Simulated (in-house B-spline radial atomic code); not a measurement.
# Rf²⁺: starting-point dependence of G0W0 and RPA, part 2 of 2

Aim: see how far the highest quasi-particle level and the RPA correlation energy of Rf²⁺ depend on the orbitals that they are built on.

An in-house B-spline radial atomic code; all electrons, scalar-relativistic (spin-free one-electron X2C), finite nucleus. Records are in hartree.

### Step 14. The run with the ωB97X start

Settings of the run:

```ini
Z = 104
electrons = 102.0
configuration = [Rn] 5f14 7s2
hamiltonian = x2c
method = wb97x
lmax = 9
rms_radius = 5.953235317554127
spin_polarised = False
box_radius = 17.55
intervals = 68
```

Results of the run:

```text
{
  "status": "converged",
  "energies [hartree]": {
    "mean_field": -38530.23367,
    "exx_total": -38516.03739,
    "exchange": -604.7448582,
    "rpa": -9.7772587,
    "rpa_summed": -9.4595236,
    "direct_second_order": -11.186375,
    "second_order_exchange": 2.6790373,
    "sosex": 2.5195381
  },
  "rpa_by_multipole [hartree]": [-1.86224, -3.27046, -1.5747, -1.12739, -0.662456, -0.44855, -0.268604, -0.144967, -0.0655851, -0.0244148, -0.00814651, -0.00172777, -0.000283966],
  "polarisability [bohr^3: independent particles, RPA]": [30.3705, 17.2809],
  "gap [hartree]": 0.3279381,
  "levels [hartree]": [
    {"name": "7s", "occ": 1, "e": -0.8550122, "sx": -0.457951, "vxc": -0.4969025, "sc": -0.06220541, "z": 0.9593904, "qp": -0.879111, "tail": -0.0008448752},
    {"name": "5f", "occ": 1, "e": -1.516578, "sx": -2.311791, "vxc": -2.117678, "sc": 0.06916831, "z": 0.90858, "qp": -1.648197, "tail": -0.00667384},
    {"name": "6d", "occ": 0, "e": -0.5270741, "sx": -0.3198167, "vxc": -0.401613, "sc": -0.0695079, "z": 0.9426144, "qp": -0.5165762, "tail": -0.001790501}
  ],
  "ion_energies [hartree]": {
    "mean_field": -38529.35853,
    "exx_total": -38515.22692,
    "exchange": -604.5666851,
    "rpa": -9.7171102,
    "rpa_summed": -9.3996877,
    "direct_second_order": -11.085244,
    "second_order_exchange": 2.6621255,
    "sosex": 2.5076795
  }
}
```

Wall time 41 s (1 thread, shared host).

G0W0 moves 7s down by 0.656 eV, to -23.92 eV.

### Step 15. The run with the PBEsol start

The settings differ from step 14 so:

```diff
@@ -4,3 +4,3 @@
 hamiltonian = x2c
-method = wb97x
+method = pbesol
 lmax = 9
```

Results of the run:

```text
{
  "status": "converged",
  "energies [hartree]": {
    "mean_field": -38518.70378,
    "exx_total": -38516.01229,
    "exchange": -604.544751,
    "rpa": -10.016991,
    "rpa_summed": -9.6976206,
    "direct_second_order": -11.660821,
    "second_order_exchange": 2.7910747,
    "sosex": 2.5888586
  },
  "rpa_by_multipole [hartree]": [-1.90279, -3.376, -1.62123, -1.15235, -0.671848, -0.455036, -0.271295, -0.146269, -0.0660431, -0.0245561, -0.008184, -0.0017331, -0.000284609],
  "polarisability [bohr^3: independent particles, RPA]": [49.1255, 23.4663],
  "gap [hartree]": 0.07483889,
  "levels [hartree]": [
    {"name": "7s", "occ": 1, "e": -0.7450392, "sx": -0.4608594, "vxc": -0.390175, "sc": -0.069758, "z": 0.9134377, "qp": -0.8863137, "tail": -0.0008320353},
    {"name": "6d", "occ": 0, "e": -0.6702004, "sx": -0.3452309, "vxc": -0.5752459, "sc": -0.05899783, "z": 0.6650637, "qp": -0.5005706, "tail": -0.00138748}
  ],
  "ion_energies [hartree]": {
    "mean_field": -38517.8313,
    "exx_total": -38515.20303,
    "exchange": -604.3659913,
    "rpa": -9.9366795,
    "rpa_summed": -9.6176429,
    "direct_second_order": -11.504894,
    "second_order_exchange": 2.7664547,
    "sosex": 2.5750133
  }
}
```

Run time: 39 s. Hardware: 1 thread, shared host.

G0W0 moves 7s down by 3.84 eV, to -24.12 eV.

### Step 16. The run with the BLYP start

The settings differ from step 15 so:

```diff
@@ -4,3 +4,3 @@
 hamiltonian = x2c
-method = pbesol
+method = b88,lyp
 lmax = 9
```

Results of the run:

```text
{
  "status": "converged",
  "energies [hartree]": {
    "mean_field": -38530.4563,
    "exx_total": -38516.00665,
    "exchange": -604.6500236,
    "rpa": -10.015729,
    "rpa_summed": -9.6964384,
    "direct_second_order": -11.65896,
    "second_order_exchange": 2.790276,
    "sosex": 2.5885772
  },
  "rpa_by_multipole [hartree]": [-1.903, -3.37593, -1.62052, -1.15209, -0.671733, -0.454915, -0.271235, -0.146233, -0.0660234, -0.0245498, -0.00818177, -0.00173292, -0.000284516],
  "polarisability [bohr^3: independent particles, RPA]": [49.9303, 23.8922],
  "gap [hartree]": 0.07783433,
  "levels [hartree]": [
    {"name": "7s", "occ": 1, "e": -0.7430682, "sx": -0.4592001, "vxc": -0.3846861, "sc": -0.0688294, "z": 0.9135663, "qp": -0.8872406, "tail": -0.0008290351}
  ],
  "ion_energies [hartree]": {
    "mean_field": -38529.57765,
    "exx_total": -38515.1969,
    "exchange": -604.4683396,
    "rpa": -9.9353953,
    "rpa_summed": -9.6164547,
    "direct_second_order": -11.503139,
    "second_order_exchange": 2.7642894,
    "sosex": 2.5741265
  }
}
```

It took 40 s on 1 thread, shared host.

Highest level 7s: -20.22 eV in the start, -24.14 eV after G0W0, weight 0.91.

### Step 17. The run with the r2SCAN0 start

The settings differ from step 16 so:

```diff
@@ -4,3 +4,3 @@
 hamiltonian = x2c
-method = b88,lyp
+method = r2scan0
 lmax = 9
```

Results of the run:

```text
{
  "status": "converged",
  "energies [hartree]": {
    "mean_field": -38525.91492,
    "exx_total": -38516.0855,
    "exchange": -604.7878247,
    "rpa": -9.7704039,
    "rpa_summed": -9.4550324,
    "direct_second_order": -11.228226,
    "second_order_exchange": 2.6925495,
    "sosex": 2.521954
  },
  "rpa_by_multipole [hartree]": [-1.85388, -3.28422, -1.57608, -1.12553, -0.658789, -0.446237, -0.266834, -0.144034, -0.0651144, -0.0242314, -0.00808676, -0.00171492, -0.000281637],
  "polarisability [bohr^3: independent particles, RPA]": [41.6534, 21.5512],
  "gap [hartree]": 0.1538222,
  "levels [hartree]": [
    {"name": "7s", "occ": 1, "e": -0.771926, "sx": -0.4505465, "vxc": -0.4063929, "sc": -0.06582176, "z": 0.9386684, "qp": -0.8826926, "tail": -0.000791215},
    {"name": "6d", "occ": 0, "e": -0.6181038, "sx": -0.3341646, "vxc": -0.5090966, "sc": -0.08582187, "z": 0.8272831, "qp": -0.530601, "tail": -0.001607361}
  ],
  "ion_energies [hartree]": {
    "mean_field": -38525.06031,
    "exx_total": -38515.27523,
    "exchange": -604.612957,
    "rpa": -9.7000507,
    "rpa_summed": -9.3849852,
    "direct_second_order": -11.102908,
    "second_order_exchange": 2.6699615,
    "sosex": 2.5077774
  }
}
```

Run time: 31 s. Hardware: 1 thread, shared host.

Highest level 7s: -21.01 eV in the start, -24.02 eV after G0W0, weight 0.94.

### Step 18. The run with the exchange-only LDA start

The settings differ from step 17 so:

```diff
@@ -4,3 +4,3 @@
 hamiltonian = x2c
-method = r2scan0
+method = lda,
 lmax = 9
```

Results of the run:

```text
{
  "status": "converged",
  "energies [hartree]": {
    "mean_field": -38495.40679,
    "exx_total": -38515.99521,
    "exchange": -604.3045454,
    "rpa": -10.019748,
    "rpa_summed": -9.7006711,
    "direct_second_order": -11.668078,
    "second_order_exchange": 2.7907068,
    "sosex": 2.5888528
  },
  "rpa_by_multipole [hartree]": [-1.90738, -3.37703, -1.61994, -1.15197, -0.671614, -0.454779, -0.271114, -0.146139, -0.0659815, -0.0245345, -0.00817555, -0.00173129, -0.000284134],
  "polarisability [bohr^3: independent particles, RPA]": [50.8203, 24.2732],
  "gap [hartree]": 0.08126868,
  "levels [hartree]": [
    {"name": "7s", "occ": 1, "e": -0.7136726, "sx": -0.4568806, "vxc": -0.3500919, "sc": -0.06567431, "z": 0.9153864, "qp": -0.8869614, "tail": -0.0008257349}
  ],
  "ion_energies [hartree]": {
    "mean_field": -38494.5681,
    "exx_total": -38515.18603,
    "exchange": -604.1269297,
    "rpa": -9.9389704,
    "rpa_summed": -9.6202292,
    "direct_second_order": -11.511128,
    "second_order_exchange": 2.7634115,
    "sosex": 2.5738185
  }
}
```

Run time: 38 s. Hardware: 1 thread, shared host.

The 7s level moves from -19.42 to -24.14 eV (weight 0.92).

### Step 19. All runs in one table

| start | level | mean field (eV) | G0W0 (eV) | weight | RPA (hartree) | RPA+SOSEX (hartree) | α, direct RPA (bohr³) | time | miss (eV) |
| --- | --- | --- | --- | --- | --- | --- | --- | --- | --- |
| Hartree-Fock | 7s | -22.25 | -23.79 | 0.963 | -9.40151 | -6.97311 | 18.84 | 34 s | -0.0491 |
| LDA (VWN5) | 7s | -20.57 | -24.15 | 0.913 | -10.02148 | -7.43205 | 23.12 | 37 s | +0.309 |
| PBE | 7s | -20.21 | -24.11 | 0.913 | -10.01367 | -7.42536 | 23.85 | 38 s | +0.273 |
| PBE0 | 7s | -20.94 | -24.02 | 0.934 | -9.84160 | -7.30015 | 21.90 | 39 s | +0.184 |
| r2SCAN | 7s | -20.27 | -24.11 | 0.924 | -9.90838 | -7.34934 | 23.13 | 36 s | +0.270 |
| HSE06 | 7s | -20.64 | -24.06 | 0.927 | -9.85731 | -7.31044 | 22.82 | 45 s | +0.220 |
| B3LYP | 7s | -20.95 | -24.08 | 0.930 | -9.87686 | -7.32629 | 22.24 | 40 s | +0.237 |
| SCAN | 7s | -20.45 | -24.18 | 0.921 | -9.95029 | -7.37838 | 22.08 | 32 s | +0.338 |
| TPSS | 7s | -20.06 | -24.10 | 0.914 | -9.99348 | -7.41045 | 23.87 | 33 s | +0.263 |
| BHandHLYP | 7s | -21.65 | -23.96 | 0.947 | -9.68657 | -7.18590 | 20.53 | 37 s | +0.119 |
| CAM-B3LYP | 7s | -22.29 | -23.99 | 0.950 | -9.80766 | -7.27854 | 19.22 | 40 s | +0.150 |
| LC-ωPBE | 7s | -23.28 | -23.90 | 0.960 | -9.81587 | -7.28745 | 17.04 | 41 s | +0.0576 |
| ωB97X | 7s | -23.27 | -23.92 | 0.959 | -9.77726 | -7.25772 | 17.28 | 41 s | +0.0818 |
| PBEsol | 7s | -20.27 | -24.12 | 0.913 | -10.01699 | -7.42813 | 23.47 | 39 s | +0.278 |
| BLYP | 7s | -20.22 | -24.14 | 0.914 | -10.01573 | -7.42715 | 23.89 | 40 s | +0.303 |
| r2SCAN0 | 7s | -21.01 | -24.02 | 0.939 | -9.77040 | -7.24845 | 21.55 | 31 s | +0.179 |
| exchange-only LDA | 7s | -19.42 | -24.14 | 0.915 | -10.01975 | -7.43090 | 24.27 | 38 s | +0.295 |

The miss is the G0W0 removal energy (the level with its sign changed) less the tabulated theoretical ionisation energy, 23.840 ± 0.04 eV. Times are single runs on a shared host.

Removal energy from total energies of the two species (eV):

| start | mean field | HF functional | RPA | RPA+SOSEX | second order |
| --- | --- | --- | --- | --- | --- |
| Hartree-Fock | 22.07 | 22.08 | 23.58 | 23.28 | 24.06 |
| LDA (VWN5) | 24.15 | 22.01 | 24.21 | 23.83 | 25.61 |
| PBE | 23.78 | 22.03 | 24.21 | 23.83 | 25.58 |
| PBE0 | 23.53 | 22.05 | 24.00 | 23.61 | 24.92 |
| r2SCAN | 23.31 | 22.03 | 24.15 | 23.76 | 25.39 |
| HSE06 | 23.56 | 22.04 | 24.08 | 23.67 | 25.09 |
| B3LYP | 23.88 | 22.05 | 24.04 | 23.64 | 25.02 |
| SCAN | 23.60 | 21.99 | 24.11 | 23.76 | 25.48 |
| TPSS | 23.47 | 22.03 | 24.18 | 23.82 | 25.56 |
| BHandHLYP | 23.49 | 22.07 | 23.84 | 23.48 | 24.55 |
| CAM-B3LYP | 23.84 | 22.04 | 23.81 | 23.46 | 24.56 |
| LC-ωPBE | 23.37 | 22.02 | 23.67 | 23.35 | 24.33 |
| ωB97X | 23.81 | 22.05 | 23.69 | 23.37 | 24.35 |
| PBEsol | 23.74 | 22.02 | 24.21 | 23.83 | 25.59 |
| BLYP | 23.91 | 22.03 | 24.22 | 23.83 | 25.57 |
| r2SCAN0 | 23.26 | 22.05 | 23.96 | 23.58 | 24.84 |
| exchange-only LDA | 22.82 | 22.02 | 24.22 | 23.81 | 25.55 |

### Step 20. Results

This closing draws on all 2 parts.

| quantity | value |
| --- | --- |
| highest level, mean field (range over the runs) | -23.28 to -19.42 eV |
| highest level, G0W0 (range over the runs) | -24.18 to -23.79 eV |
| RPA correlation energy | -10.02 to -9.40 hartree |
| RPA+SOSEX | -7.4321 to -6.9731 hartree |
| tabulated theoretical ionisation energy (7s shell) | 23.840 ± 0.04 eV (NIST Atomic Spectra Database, ionization energies) |
| G0W0 removal energy less that value | -0.0491 to +0.338 eV |

Across the starts the mean-field level varies by 3.86 eV and the G0W0 level by 0.39 eV (10 % as much). Semilocal starts leave the level too high; G0W0 lowers it by 3.6 to 4.7 eV. The RPA energy is largest in size on LDA (VWN5) and smallest on Hartree-Fock, 6.2 % apart. The tabulated theoretical ionisation energy is 23.840 ± 0.04 eV; G0W0 misses it by -0.049 eV at best (on Hartree-Fock) and +0.34 eV at worst (on SCAN). The missing Breit, QED and picture-change terms may be of the size of so small a miss. Read as a removal energy, the bare PBE level is off by -3.63 eV (-15 %) and the nearest bare level, LC-ωPBE's, by -0.559 eV. As differences of total energies the mean miss over the starts is 0.38 eV for mean field, 0.24 eV for RPA, 0.20 eV for RPA+SOSEX.
